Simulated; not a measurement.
# Eu2InPt2 (C2/c): melt, quench and glass

What does a liquid and a glass of the formula of Eu2InPt2 (C2/c) look like? Random packing, a short run at 2400 K, a quench and a relaxation.

Method: DFT PBEsol, scalar-relativistic, plane waves, PAW.

## Step 1: The system as given

The cell holds 15 atoms (Eu6In3Pt6): a = 7.176 Å, b = 7.176 Å, c = 7.176 Å, α = 90.00°, β = 90.00°, γ = 90.00°.

Coordinates:

```xyz
15
Lattice="7.1764 0.0000 0.0000 0.0000 7.1764 0.0000 0.0000 0.0000 7.1764" Properties=species:S:1:pos:R:3 pbc="T T T"
Eu    3.4188    4.4487    2.6328
Eu    0.3100    2.5532    6.3960
Eu    5.5479    6.3781    3.9127
Eu    3.7570    6.9666    0.4570
Eu    4.2992    1.8289    5.2329
Eu    0.7723    5.7154    5.8541
In    0.3510    3.2902    3.5386
In    1.5506    6.8516    2.9672
In    6.3078    5.3862    1.0563
Pt    2.4750    1.9879    2.7104
Pt    5.5145    1.7913    1.3079
Pt    3.0660    2.3674    0.4714
Pt    4.5176    4.7404    6.4309
Pt    1.1571    4.2089    1.2272
Pt    1.2693    0.7529    0.8653
```

The host was relaxed before at PBEsol: a = 10.052 Å, b = 5.714 Å, c = 8.211 Å, α = 90.00°, β = 104.66°, γ = 90.00° (conventional cell), 22.814 Å³/atom.

## Step 2: Relaxing the overlaps of the random packing

Input file input.yaml:

```yaml
crystal:
  lattice:
    - [7.1764121416, 0.0, 0.0]
    - [0.0, 7.1764121416, 0.0]
    - [0.0, 0.0, 7.1764121416]
  atoms:
    - { symbol: Eu, position: [0.4763952896, 0.6198992094, 0.3668668787], spin: 7.34 }
    - { symbol: Eu, position: [0.0431979091, 0.3557789693, 0.8912507453], spin: 7.34 }
    - { symbol: Eu, position: [0.7730724344, 0.888762621, 0.5452117164], spin: 7.34 }
    - { symbol: Eu, position: [0.5235190261, 0.9707575788, 0.0636775839], spin: 7.34 }
    - { symbol: Eu, position: [0.5990766651, 0.2548464297, 0.7291865931], spin: 7.34 }
    - { symbol: Eu, position: [0.1076098641, 0.7964193834, 0.8157469422], spin: 7.34 }
    - { symbol: In, position: [0.0489038116, 0.4584805735, 0.493083772] }
    - { symbol: In, position: [0.216071293, 0.9547457101, 0.4134689481] }
    - { symbol: In, position: [0.8789583051, 0.7505372479, 0.1471939981] }
    - { symbol: Pt, position: [0.3448836925, 0.2769992075, 0.3776882127] }
    - { symbol: Pt, position: [0.7684169418, 0.2496130218, 0.1822499076] }
    - { symbol: Pt, position: [0.4272289438, 0.3298884395, 0.0656908923] }
    - { symbol: Pt, position: [0.6295077127, 0.6605527864, 0.8961168996] }
    - { symbol: Pt, position: [0.1612389079, 0.5864971942, 0.1710086264] }
    - { symbol: Pt, position: [0.1768688684, 0.104909356, 0.1205779362] }
basis:
  ecutwfc: 420
kpoints:
  mp_grid: { grid: [1, 1, 1] }
hamiltonian:
  xc: pbesol
scf:
  occupations: { method: gaussian, width: 0.1 }
  lower_state_search: "off"
  convergence: { dr2_threshold: 0.0001 }
output:
  forces: true
  stress: false
  eigenvalues: true
  populations: true
magnetization:
  spin_polarized: true
relax:
  adjacent_minimum: "off"
  f_tol: 0.3
  max_steps: 10
```

Started as:

```bash
> dft run input.yaml --threads 8 --pin off --max-ram 14336MiB --backend cpu --events-out ev --progress --plain --runs-dir out
```

Standard output:

```text
Warning: scf.convergence.dr2_threshold = 1e-4 eV is looser than this run's default, which is 1e-7 eV or tighter. The error in the forces grows as the threshold's square root, so leave the key out unless less accurate forces are enough
Warning: RAYON_NUM_THREADS=8 ignored (pool sized by the plan → 8); use --threads N
Eu: projections on atomic orbitals take those of the free atom [Kr 4d10] 4f7 5s2 5p6 5d0 6s2, of charge +0.00 (hamiltonian.pseudopotentials.projection_atoms); the dataset's partial waves leave at most 1.0e-3 of an orbital's norm unspanned inside its sphere
Engine: dft, aarch64-unknown-linux-gnu
Pseudopotentials: kind: paw
Pseudopotential: Eu, paw, valence charge 17, recommended cutoff 420 eV (normal), Eu.paw
Pseudopotential: In, paw, valence charge 13, recommended cutoff 420 eV (normal), In.paw
Pseudopotential: Pt, paw, valence charge 18, recommended cutoff 420 eV (normal), Pt.paw
Functional definition: PBEsol
  exchange = pbesol_x
  correlation = pbesol_c
Crystal: 15 atoms, lattice volume = 369.592 Å³
Basis set: ecut = 420 eV, 7123 PW (Γ), exchange–correlation on 96×96×96 points (8 copies of the dense FFT grid, shifted against one another)
Bands: 176, of which v1, the nominal top of the filled ones, is band 125 counted from 1 (124 counted from 0)
Symmetry: 1 space group operations
Space group: P1 (ITA 1), of the structure as read, at distance tolerance 7.2e-5 Å
Magnetic group: BNS 1.1 (UNI 1), of the structure as read, at distance tolerance 7.2e-5 Å
k-points: 1
Non-local potential: Eu, projectors of the file, l = 0: 3, l = 1: 2, l = 2: 2, l = 3: 3
Non-local potential: In, projectors of the file, l = 0: 2, l = 1: 2, l = 2: 2, l = 3: 2
Non-local potential: Pt, projectors of the file, l = 0: 3, l = 1: 2, l = 2: 2, l = 3: 1
PAW form: soft (Blöchl's): semilocal exchange-correlation on the pseudo side does not see the compensation charge
PAW frozen core: Eu, regenerated for the run's functional, and the local potential with it (the file was generated under x = pbe(κ = 0.804, μ = 0.2195149727645171), c = pbe(β = 0.06672455060314922))
PAW frozen core: In, regenerated for the run's functional, and the local potential with it (the file was generated under x = pbe(κ = 0.804, μ = 0.2195149727645171), c = pbe(β = 0.06672455060314922))
PAW frozen core: Pt, regenerated for the run's functional, and the local potential with it (the file was generated under x = pbe(κ = 0.804, μ = 0.2195149727645171), c = pbe(β = 0.06672455060314922))
PAW one-centre angular grid: Eu, 590 points (default); XC on 64 Gauss nodes
PAW one-centre angular grid: In, 590 points (default); XC on 64 Gauss nodes
PAW one-centre angular grid: Pt, 590 points (default); XC on 64 Gauss nodes
Initial density: superposition of atomic densities (chi_scale 0.1, normalization cell)
Starting moments: Σ|m| = 44.04 μB on 6 of 15 sites
Initial wavefunctions: pseudopotential atomic-orbital guess
Functional: x = pbesol(κ = 0.804, μ = 0.12345679012345678), c = pbesol(β = 0.046)
SCF iter   1: F=—  HF=-142860.271429 eV  |F-HF|=—  |Δ(HF+E_count)|=         —  Δρ=2.50e-1 (↑2.50e-1 ↓1.86e-1)  dr2=6.38e1  dr2_m=1.56e2  M=45.548 μB ∫|m|=46.895 μB  β_m=1.00  ethr=3.10e-3  ⟨swp⟩=6.0  Hψ=1311  notcnv=0
preconditioner: auto → Resta (q_TF=auto, 2.554 Å⁻¹)  ε∞=8.4  [insulator: Δε(μ)=0.334 eV  Ē_g=9.777 eV  σ=0.100 eV  W_gap=0.58  n_scr=92 (ndim 8)  ℏωp=26.6 eV  f_vac=0.000  D(μ)=16.59/eV (n_scr^D=146)  ε∞_Penn≈8.4]
spin=Collinear: Resta preconditioning applied to the charge; magnetization (m = ρ↑ − ρ↓) channel mixes plain (no charge-response kernel on spin).
SCF iter   2: F=—  HF=-142824.943353 eV  |F-HF|=—  |Δ(HF+E_count)|=    3.53e1  Δρ=2.36e-1 (↑2.36e-1 ↓2.83e-2)  dr2=2.65e2  dr2_m=4.36e1  M=37.036 μB ∫|m|=38.867 μB  β_m=0.30  ethr=3.10e-3  ⟨swp⟩=4.0  Hψ=818  notcnv=0  defer=45
preconditioner: auto → Kerker (q_TF=auto, 2.554 Å⁻¹)  [metal: Δε(μ)=0.149 eV  Ē_g=10.432 eV  σ=0.100 eV  W_gap=0.48  n_scr=92 (ndim 8)  ℏωp=26.6 eV  f_vac=0.000  D(μ)=17.22/eV (n_scr^D=146)]
[... 45 lines left out ...]
SCF iter  45: F=—  HF=-142866.072623 eV  |F-HF|=—  |Δ(HF+E_count)|=   1.67e-5  Δρ=2.10e-4 (↑2.10e-4 ↓4.55e-5)  dr2=2.05e-4  dr2_m=3.80e-5  M=42.719 μB ∫|m|=43.479 μB  β_m=0.21  ethr=1.64e-7  ⟨swp⟩=1.5  Hψ=347  notcnv=0  defer=47
SCF iter  46: F=-142866.072544 eV  HF=-142866.072628 eV  |F-HF|=8.37e-5  |Δ(HF+E_count)|=   4.24e-6  Δρ=1.39e-4 (↑1.39e-4 ↓3.29e-5)  dr2=9.30e-5  dr2_m=1.91e-5  M=42.719 μB ∫|m|=43.481 μB  ethr=4.02e-8  ⟨swp⟩=11.5  Hψ=2152  notcnv=0
SCF 1 converged in 46 iterations: F = -142866.072544 eV  dr2 = 9.30e-5
relax step   1: F+E_penalty+E_count = -142866.07254380 eV  Δ(F+E_penalty+E_count) = +0.000e0 eV  max|allowed force component| = 5.835e0 eV/Å  Δτ_max = 0.0000 Å  (46 SCF iters, accepted)
[... 40 lines left out ...]
relax step   2: F+E_penalty+E_count = -142869.23390419 eV  Δ(F+E_penalty+E_count) = -3.161e0 eV  max|allowed force component| = 1.368e0 eV/Å  Δτ_max = 0.1951 Å  (33 SCF iters, accepted)
[... 95 lines left out ...]
relax step   5: F+E_penalty+E_count = -142871.31439176 eV  Δ(F+E_penalty+E_count) = -3.617e-1 eV  max|allowed force component| = 2.998e-1 eV/Å  Δτ_max = 0.1938 Å  (25 SCF iters, accepted)
[... 164 lines left out ...]
relax step  10: F+E_penalty+E_count = -142873.29735295 eV  Δ(F+E_penalty+E_count) = -3.755e-1 eV  max|allowed force component| = 4.426e-1 eV/Å  Δτ_max = 0.1950 Å  (23 SCF iters, accepted)
Step failed. What follows is not a result of the run: it is the report of the last solve that finished, which converged after 23 SCF iterations.
Magnetization: 42.8657 μB (145.9329 up, 103.0671 down)
Absolute magnetization: 43.4913 μB (∫|ρ↑−ρ↓|, with the PAW one-centre terms)
Spin contamination: 0.1622 ħ² per cell (⟨S²⟩ above its minimum at these occupations)
Per-site moments (μB) at R_I (Å): [(6.5678609126918275, 1.125690276245476), (6.659315895344335, 1.1851733644320515), (6.801890469755417, 1.2307026264823127), (6.659466044144979, 1.199601431922302), (6.659879482077948, 1.1277915099658482), (6.741482913056265, 1.180623948165743), (0.008148223609196687, 1.0667399478907242), (0.04071567600066915, 1.0590894188753261), (0.012258595764489883, 1.114811637957099), (-0.022049317528152867, 1.0590894188753261), (-0.034051794967403584, 1.0688549314046742), (-0.06769088560913503, 1.0738310310070505), (-0.04030561157353976, 1.1562216770300202), (0.019340471218656063, 1.0738310310070505), (-0.030440832464083845, 1.0688549314046742)]
Free energy (F): -142873.297353 eV
Harris-Foulkes:  -142873.297418 eV  (|F-HF|=6.54e-5)
Internal energy: -142873.212047 eV  (E = F + TS)
E sigma→0 (E₀):  -142873.254700 eV
Entropy (-TS):   -0.085306 eV (-5.687 meV/atom)
Fermi energy:    13.821872 eV
--- Per-component energies (eV) ---
  E_band       = -1457.953296
  E_kinetic    = 6712.979451
  E_local      = -28523.873576  (includes V_loc(G=0)·N_el)
  E_nonlocal   = 5127.569482
  E_hartree    = 11272.109236
  E_xc         = -3278.084366
  E_vxc        = -3353.800425  (∫ρ·V_xc dr)
  E_paw        = -105847.242787  (= ΣΔE_a)
  E_vpaw       = -3965.085294  (= ΣTr[D̂ρ^β])
  E_aug_tail   = 0.001198  (compensation charges beyond the density's cutoff)
  E_ewald      = -28342.621265
  E_core_change = 5.950581  (= ΣΔE_core)
  E_smearing   = -0.085306  (= −TS)
  E_closure    = 0.000000  (closes the sum)
  Σ components = -142873.297353   (vs F -142873.297353, Δ=0.00e0)
--- Forces (eV/Å), atoms counted from 1 ---
  atom   1  Eu     0.03885662     0.06612482     0.03798913
  atom   2  Eu     0.01610123    -0.03828270     0.08870390
  atom   3  Eu    -0.13110064     0.25727027    -0.44264696
  atom   4  Eu    -0.07095177    -0.14995109    -0.15136795
  atom   5  Eu     0.00098552     0.21253677     0.12276895
  atom   6  Eu    -0.20019585    -0.02835274    -0.06463280
  atom   7  In     0.08636893     0.13323175     0.13159781
  atom   8  In     0.05353385    -0.01160700     0.04960425
  atom   9  In    -0.22754444    -0.29685388    -0.23211384
  atom  10  Pt     0.08921349    -0.05297660     0.14237104
  atom  11  Pt    -0.00291221    -0.12646327     0.22243191
  atom  12  Pt    -0.06496226    -0.02191197     0.24689692
  atom  13  Pt     0.34027112     0.27463109    -0.10426285
  atom  14  Pt    -0.00240149    -0.02980679    -0.01908121
  atom  15  Pt     0.07495318    -0.18963574    -0.02845671
  max |Σ_I F_I| component: 2.05e-3 eV/Å
--- Band table (eV) ---
[... 2 lines left out ...]
End of that report.
Error: geometry relaxation did not converge after 10 steps: max|allowed force component| = 4.43e-1 eV/Å (threshold 3.0e-1). Raise `relax.max_steps` over both its present limit and 10, loosen `relax.f_tol`, or start from a geometry closer to equilibrium. Where this run's directory can be resumed (`checkpoint.write`), a resume goes on for up to `relax.max_steps` more
```

It took 46 s on 8 threads of Arm Neoverse V2, shared host; peak memory 0.74 GiB.

Relaxation path:

```csv
step,energy from step 1 (eV/cell),largest force component (eV/Å)
1,0.0000,5.8353
2,-3.1614,1.3676
3,-4.1809,0.9400
4,-4.8802,0.5247
5,-5.2418,0.2998
6,-5.5562,0.6913
7,-6.0035,0.5588
8,-6.4333,0.5071
9,-6.8493,0.5539
10,-7.2248,0.4426
```

Step 1 is the start. After 10 steps the program gave up without meeting its thresholds.

The atom that moved most is Pt15, by 1.00 Å.

## Step 3: The hot run at 2400 K

Input file input.yaml:

```yaml
crystal:
  lattice:
    - [7.1764121416, 0.0, 0.0]
    - [0.0, 7.1764121416, 0.0]
    - [0.0, 0.0, 7.1764121416]
  atoms:
    - { symbol: Eu, position: [0.5347505027, 0.5774535963, 0.4268276319], spin: 7.34 }
    - { symbol: Eu, position: [0.1192609877, 0.2978269583, 0.8406987894], spin: 7.34 }
    - { symbol: Eu, position: [0.8023683543, 0.9831161952, 0.4967829229], spin: 7.34 }
    - { symbol: Eu, position: [0.4915825527, 0.9737436845, 0.0887871247], spin: 7.34 }
    - { symbol: Eu, position: [0.626959393, 0.3136283083, 0.7691583052], spin: 7.34 }
    - { symbol: Eu, position: [0.1185981216, 0.7721887889, 0.8251474251], spin: 7.34 }
    - { symbol: In, position: [-0.0306586349, 0.4161986437, 0.4307587049] }
    - { symbol: In, position: [0.2439954626, 0.9247838431, 0.4534009385] }
    - { symbol: In, position: [0.8377949707, 0.6786421827, 0.138615924] }
    - { symbol: Pt, position: [0.3015931857, 0.2778541645, 0.4487378841] }
    - { symbol: Pt, position: [0.7762168463, 0.2602678, 0.1460892963] }
    - { symbol: Pt, position: [0.4256624257, 0.373575813, 0.0870081021] }
    - { symbol: Pt, position: [0.6601311221, 0.7303632925, 0.7946491767] }
    - { symbol: Pt, position: [0.2090330057, 0.644882834, 0.1921277614] }
    - { symbol: Pt, position: [0.0576611253, 0.0341616389, 0.1402295437] }
basis:
  ecutwfc: 420
kpoints:
  mp_grid: { grid: [1, 1, 1] }
hamiltonian:
  xc: pbesol
scf:
  occupations: { method: gaussian, width: 0.1 }
  lower_state_search: "off"
  convergence: { dr2_threshold: 1.0e-06 }
output:
  forces: true
  stress: true
  eigenvalues: true
  populations: true
magnetization:
  spin_polarized: true
md:
  timestep: 3.0
  n_steps: 160
  ensemble: nvt_langevin
  friction: 0.04
  temperature: 2400
  initial_velocities: maxwell_boltzmann
  seed: 174298
```

Started as:

```bash
> dft run input.yaml --threads 8 --pin off --max-ram 14336MiB --backend cpu --events-out ev --progress --plain --runs-dir out
```

Standard output, shortened:

```text
Warning: md: disabling space-group detection — thermal motion breaks the input geometry's symmetry, so no spatial operation reduces the k-mesh or symmetrises the density; time reversal is kept, so that k and −k are solved as one point where they differ and the mesh holds both, and exact [...]
Warning: scf.convergence.dr2_threshold = 1e-6 eV is looser than this run's default, which is 1e-7 eV or tighter. The error in the forces grows as the threshold's square root, so leave the key out unless less accurate forces are enough
Warning: output.stress: scf.convergence.dr2_threshold = 1e-6 eV is looser than the 1.5e-9 eV advised for a printed stress (1e-10 eV for each atom of the cell: 15). What an SCF threshold leaves in a stress goes as its square root, and in the free energy as the threshold itself, and one [...]
Warning: RAYON_NUM_THREADS=8 ignored (pool sized by the plan → 8); use --threads N
[...]
SCF iter   1: F=—  HF=-142866.558678 eV  |F-HF|=—  |Δ(HF+E_count)|=         —  Δρ=2.51e-1 (↑2.51e-1 ↓1.88e-1)  dr2=5.66e1  dr2_m=1.58e2  M=44.761 μB ∫|m|=46.805 μB  β_m=1.00  ethr=3.10e-3  ⟨swp⟩=6.0  Hψ=1189  notcnv=0
[...]
spin=Collinear: Resta preconditioning applied to the charge; magnetization (m = ρ↑ − ρ↓) channel mixes plain (no charge-response kernel on spin).
[...]
spin=Collinear: Kerker preconditioning applied to the charge; magnetization (m = ρ↑ − ρ↓) channel mixes plain (no charge-response kernel on spin).
[...]
spin-set hold released at iteration 15 (site moments' squared step at or under half its running peak, from the soft ceiling on): the magnetisation degrees of freedom join the quasi-Newton model from the next iteration; the mixer history was flushed
[...]
SCF iter  26: F=—  HF=-142873.297256 eV  |F-HF|=—  |Δ(HF+E_count)|=   1.55e-4  Δρ=4.11e-4 (↑4.11e-4 ↓1.28e-4)  dr2=9.79e-4  dr2_m=1.58e-4  M=42.839 μB ∫|m|=43.455 μB  β_m=0.33  ethr=7.60e-7  ⟨swp⟩=1.5  Hψ=349  notcnv=0  defer=47
```

## Step 4: The log goes on: melt, thermostat set to 2400 K

Output, continued, shortened:

```text
SCF iter  27: F=—  HF=-142873.297467 eV  |F-HF|=—  |Δ(HF+E_count)|=   2.11e-4  Δρ=1.03e-3 (↑1.03e-3 ↓9.26e-5)  dr2=4.69e-3  dr2_m=9.41e-4  M=42.843 μB ∫|m|=43.458 μB  β_m=0.33  ethr=3.93e-7  ⟨swp⟩=2.0  Hψ=377  notcnv=0  defer=47
[...]
md step    60: t =   180.00 fs  T =  1955.0 K  F+E_penalty+E_count = -142870.75780791 eV  E_kin = 3.790567 eV  P_inst = 2.7273 GPa  (21 SCF iters)
[...]
md step    79: t =   237.00 fs  T =  1885.4 K  F+E_penalty+E_count = -142870.24085759 eV  E_kin = 3.655653 eV  P_inst = 4.1388 GPa  (21 SCF iters)
md step    80: t =   240.00 fs  T =  1936.7 K  F+E_penalty+E_count = -142870.22660595 eV  E_kin = 3.755063 eV  P_inst = 4.2943 GPa  (26 SCF iters)
```

## Step 5: The log goes on: melt, thermostat set to 2400 K

Output, continued, shortened:

```text
md step    81: t =   243.00 fs  T =  1812.1 K  F+E_penalty+E_count = -142870.24266510 eV  E_kin = 3.513442 eV  P_inst = 4.3165 GPa  (24 SCF iters)
[...]
md step   101: t =   303.00 fs  T =  2433.3 K  F+E_penalty+E_count = -142869.96498660 eV  E_kin = 4.717904 eV  P_inst = 6.9463 GPa  (19 SCF iters)
[...]
     2     Eu     17.1928     7.3045
     3     Eu     16.9881     7.1330
     4     Eu     17.0917     7.0037
     5     Eu     17.1043     7.1064
     6     In     13.0504     0.0116
     7     In     13.0917     0.1319
     8     In     13.1279     0.0324
     9     Pt     17.7546    -0.0583
    10     Pt     17.8063    -0.0270
    11     Pt     17.6604    -0.0449
    12     Pt     17.6946    -0.0523
    13     Pt     17.8154    -0.0010
    14     Pt     17.6803    -0.0485
  spilling = 0.002027 (of n_electrons = 249.000000)
```

It took 8.1 min on 8 threads of Arm Neoverse V2, shared host; peak memory 0.87 GiB.

## Step 6: What the atoms did

One step in 12; energies are changes from step 0; msd is the mean square displacement from the start, the centre of mass held:

```csv
time (fs),T (K),potential energy change (meV/atom),pressure (GPa),msd Eu (Å²),msd Pt (Å²),msd In (Å²)
0.0,2240,0.0,0.6,0.000,0.000,0.000
36.0,2199,61.8,1.8,0.032,0.014,0.015
72.0,2266,107.8,2.7,0.073,0.049,0.038
108.0,1462,181.6,3.9,0.118,0.089,0.150
144.0,1861,147.4,3.5,0.129,0.117,0.213
180.0,1955,169.3,2.7,0.195,0.161,0.232
216.0,1723,175.0,2.8,0.226,0.211,0.292
252.0,2341,190.2,4.6,0.190,0.235,0.278
288.0,2417,177.8,5.7,0.184,0.229,0.193
324.0,3435,240.9,8.8,0.222,0.213,0.148
360.0,1868,216.5,7.3,0.265,0.200,0.103
396.0,2838,239.2,6.3,0.339,0.221,0.041
432.0,1836,243.2,4.0,0.290,0.215,0.109
468.0,2173,246.5,4.8,0.233,0.222,0.194
480.0,2694,255.5,5.4,0.241,0.219,0.222
```

time (fs), T (K) and a bar:
```
      0.0       2240 #########
     21.0       1653 
     42.0       2278 ##########
     63.0       2158 ########
     84.0       2164 ########
    105.0       1832 ###
    126.0       2369 ###########
    147.0       1980 #####
    168.0       2221 #########
    189.0       2374 ###########
    210.0       2275 ##########
    231.0       1964 #####
    249.0       1967 #####
    270.0       2374 ###########
    291.0       3039 #####################
    312.0       3613 ##############################
    333.0       2333 ##########
    354.0       2433 ############
    375.0       2350 ###########
    396.0       2838 ##################
    417.0       2515 #############
    438.0       1714 #
    459.0       2260 #########
    480.0       2694 ################
```

Pair distribution over the second half of the run:

```csv
r (Å),g Eu–Eu,g Eu–Pt,g Pt–Pt
0.68,0.00,0.00,0.00
0.84,0.00,0.00,0.00
1.00,0.00,0.00,0.00
1.16,0.00,0.00,0.00
1.32,0.00,0.00,0.00
1.48,0.00,0.00,0.00
1.64,0.00,0.00,0.00
1.80,0.00,0.00,0.00
1.96,0.00,0.00,0.00
2.12,0.00,0.00,0.00
2.28,0.00,0.00,0.45
2.44,0.00,0.53,1.78
2.60,0.27,1.76,2.20
2.76,0.66,2.56,1.40
2.92,0.76,3.24,0.84
3.08,0.72,2.43,0.69
3.24,1.57,1.21,0.84
3.40,2.02,0.97,0.27
```

First peaks of g(r) that rise above 1 (not always the tallest), and, where a minimum follows, the mean number of second-named atoms round a first-named one up to the next minimum:

```csv
pair,peak (Å),height,minimum (Å),neighbours
Eu–Pt,2.92,3.2,-,-
Pt–Pt,2.52,2.2,-,-
```

[end of part 1 of 4]
